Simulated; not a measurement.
# NiS: structure and electronic properties

This session takes NiS and sets out to find the equilibrium cell, compute bands, density of states and charges and compare with the cell as listed.

Computed with an electronic-structure code (DFT PBEsol, scalar-relativistic, plane waves, PAW, unless a step's input says otherwise).

**What was measured.**

NiS, hexagonal NiAs-type phase

Q: Which phase is meant, and what is its c axis?
A: The NiAs-type form (P6₃/mmc), which is metastable at room temperature, where millerite is the stable form. A value quoted from earlier work gives c = 5.351 Å at room temperature, in the metallic state [1]. Cooling into the antiferromagnetic state lengthens c by about 1% [2], so a calculation for that state should not be judged against the room-temperature cell.

Q: When does the metal become a nonmetal?
A: At 246 K in polycrystalline Ni₀.₉₉₅S and 161 K in Ni₀.₉₈S [2]. Nickel vacancies lower the transition sharply; the two compositions were themselves estimated from these temperatures, using an earlier diagram [2]. Antiferromagnetic order sets in at the transition, according to earlier work cited there [2].

Q: How large is the gap?
A: Below the transition, the optical conductivity of both vacancy-containing samples has its onset near 0.15 eV, with a small Drude-like rise remaining at lower energy [2]. This is an onset read from the spectrum, not the gap of a stoichiometric crystal. The source treats it as a charge-transfer gap [2].

Q: Where do the valence and conduction states lie?
A: In the metallic phase, X-ray photoemission from polycrystalline NiS shows mainly Ni 3d states about 1.3 eV below the Fermi level, S 3p states near 4 eV and a further structure near 7 eV that the source's band calculation lacks [1]. Inverse photoemission places an empty e_g peak about 0.7 eV above the Fermi level [1]. Resolution is about 0.8 eV [1].

Q: And the core levels?
A: The Ni 2p₃/₂ and 2p₁/₂ binding energies are 853.4 and 870.7 eV, both with pronounced satellites [1]. These energies include relaxation around the core hole, which ground-state eigenvalues omit.

Sources

[1] "Electronic structure of NiS_{1-x}Se_x" (2000, arXiv:cond-mat/0004254)
[2] "Optical study of the metal-nonmetal transition in NiS" (1998, arXiv:cond-mat/9811329)

The values used for the comparison:

From “Phonons and Anisotropic Thermal Expansion Behaviour of NiX (X = S, Se, Te)”, 2019, arxiv:1902.08005, for a bulk crystal of NiS at 293 K: lattice constant a 3.4395 Å; lattice constant c 5.3514 Å.

How close the calculation comes is told below.

**1. The starting structure**

Symmetry: P6_3/mmc, No. 194, hexagonal system. The conventional cell has a = 3.425 Å, b = 3.425 Å, c = 5.340 Å, α = 90.00°, β = 90.00°, γ = 120.00°. Ni (site symmetry -3m) has 6 S at 2.39 Å and 2 Ni at 2.67 Å in its first shell of neighbours. S (site symmetry -6m2) is surrounded by 6 Ni at 2.39 Å.

As a file:

```
CELL_PARAMETERS angstrom
3.42500 0.00000 0.00000
-1.71250 2.96614 0.00000
0.00000 0.00000 5.34000
ATOMIC_POSITIONS crystal
Ni 0.00000 0.00000 0.00000
Ni 0.00000 0.00000 0.50000
S 0.33333 0.66667 0.25000
S 0.66667 0.33333 0.75000
```

Source of the structure: the Crystallography Open Database.

**2. A first look at the start**

input.yaml

```yaml
crystal:
  lattice:
    - [3.4250012956, 0.0, 0.0]
    - [-1.7125006478, 2.96613813, 0.0]
    - [0.0, 0.0, 5.34]
  atoms:
    - { symbol: Ni, position: [0.0, 0.0, 0.0], spin: 2.0 }
    - { symbol: Ni, position: [0.0, 0.0, 0.5], spin: 2.0 }
    - { symbol: S, position: [0.3333333333, 0.6666666667, 0.25] }
    - { symbol: S, position: [0.6666666667, 0.3333333333, 0.75] }
basis:
  ecutwfc: 420
kpoints:
  mp_grid: { grid: [6, 6, 4] }
hamiltonian:
  xc: pbesol
scf:
  occupations: { method: gaussian, width: 0.1 }
  lower_state_search: "off"
output:
  forces: true
  stress: true
  eigenvalues: true
  populations: true
magnetization:
  spin_polarized: true
```

Started as:

```sh
$ dft run input.yaml --threads 1 --pin off --max-ram 2560MiB --backend cpu --events-out ev --progress --plain --runs-dir out
```

Log (excerpt; [...] marks lines left out):

```text
Warning: RAYON_NUM_THREADS=1 ignored (pool sized by the plan → 1); use --threads N
[...]
Pseudopotentials: kind: paw
Pseudopotential: Ni, paw, valence charge 18, recommended cutoff 420 eV (normal), Ni.paw
Pseudopotential: S, paw, valence charge 6, recommended cutoff 420 eV (normal), S.paw
Functional definition: PBEsol
[...]
Crystal: 4 atoms, lattice volume = 54.249 Å³
Basis set: ecut = 420 eV, 1085 PW (Γ), exchange–correlation on 48×48×72 points (8 copies of the dense FFT grid, shifted against one another)
Bands: 32, of which v1, the nominal top of the filled ones, is band 24 counted from 1 (23 counted from 0)
Symmetry: 24 space group operations
Space group: P63/mmc (ITA 194), of the structure as read, at distance tolerance 3.8e-5 Å
Magnetic group: BNS 194.263 (UNI 1493), of the structure as read, at distance tolerance 3.8e-5 Å
k-points: 21 of 144
[...]
WARN: the starting moments were not kept: the SCF closed with an absolute magnetisation of 8.2e-6 μB, where they sum to 4 μB in size (2 sites). That is at most 0.1 of that sum. Measured as dr2_m measures the in/out step, that magnetisation stands 3.9e-11 eV from none, at or under the [...]
Free energy (F): -13381.124411 eV
[...]
E sigma→0 (E₀):  -13381.116369 eV
Entropy (-TS):   -0.016083 eV (-4.021 meV/atom)
Fermi energy:    12.831308 eV
[...]
--- Forces (eV/Å), atoms counted from 1 ---
  atom   1  Ni    -0.00000000     0.00000000    -0.00000000
  atom   2  Ni     0.00000000     0.00000000    -0.00000000
  atom   3  S     -0.00000000    -0.00000000    -0.00000000
  atom   4  S     -0.00000000     0.00000000     0.00000000
[...]
--- Stress (GPa, compression-positive) ---
       -7.029579       0.000000       0.000000
        0.000000      -7.029579      -0.000000
        0.000000      -0.000000     -11.796226
  P = ⅓ Tr σ = -8.6185 GPa (-86.185 kbar)
--- Band table (eV; the first three rows and the last of 42) ---
[...]
--- Löwdin populations: 4 sites ---
  site symbol       q [e]    m [muB]
     0     Ni     17.3981    -0.0000
     1     Ni     17.3981    -0.0000
     2      S      6.3792    -0.0000
     3      S      6.3792    -0.0000
  spilling = 0.009280 (of n_electrons = 48.000000)
```

Run time: 7.1 s. Hardware: 1 thread of Intel Xeon Platinum 8259CL at 2.50GHz (Skylake/Cascade Lake), shared host; peak memory 0.41 GiB.

Per atom:

```
atom  Löwdin electrons
 Ni1             17.40
 Ni2             17.40
  S3              6.38
  S4              6.38
```

The Löwdin counts miss 0.45 of the 48 electrons, which the atomic orbitals do not span, so they are no charges.

From the probe: pressure -8.6 GPa, largest force 0.00 eV/Å, gap on this mesh none (metal). With stress or forces this large, a rough relaxation on a coarse mesh goes ahead of the careful one.

(Part 1 of 4 ends here.)
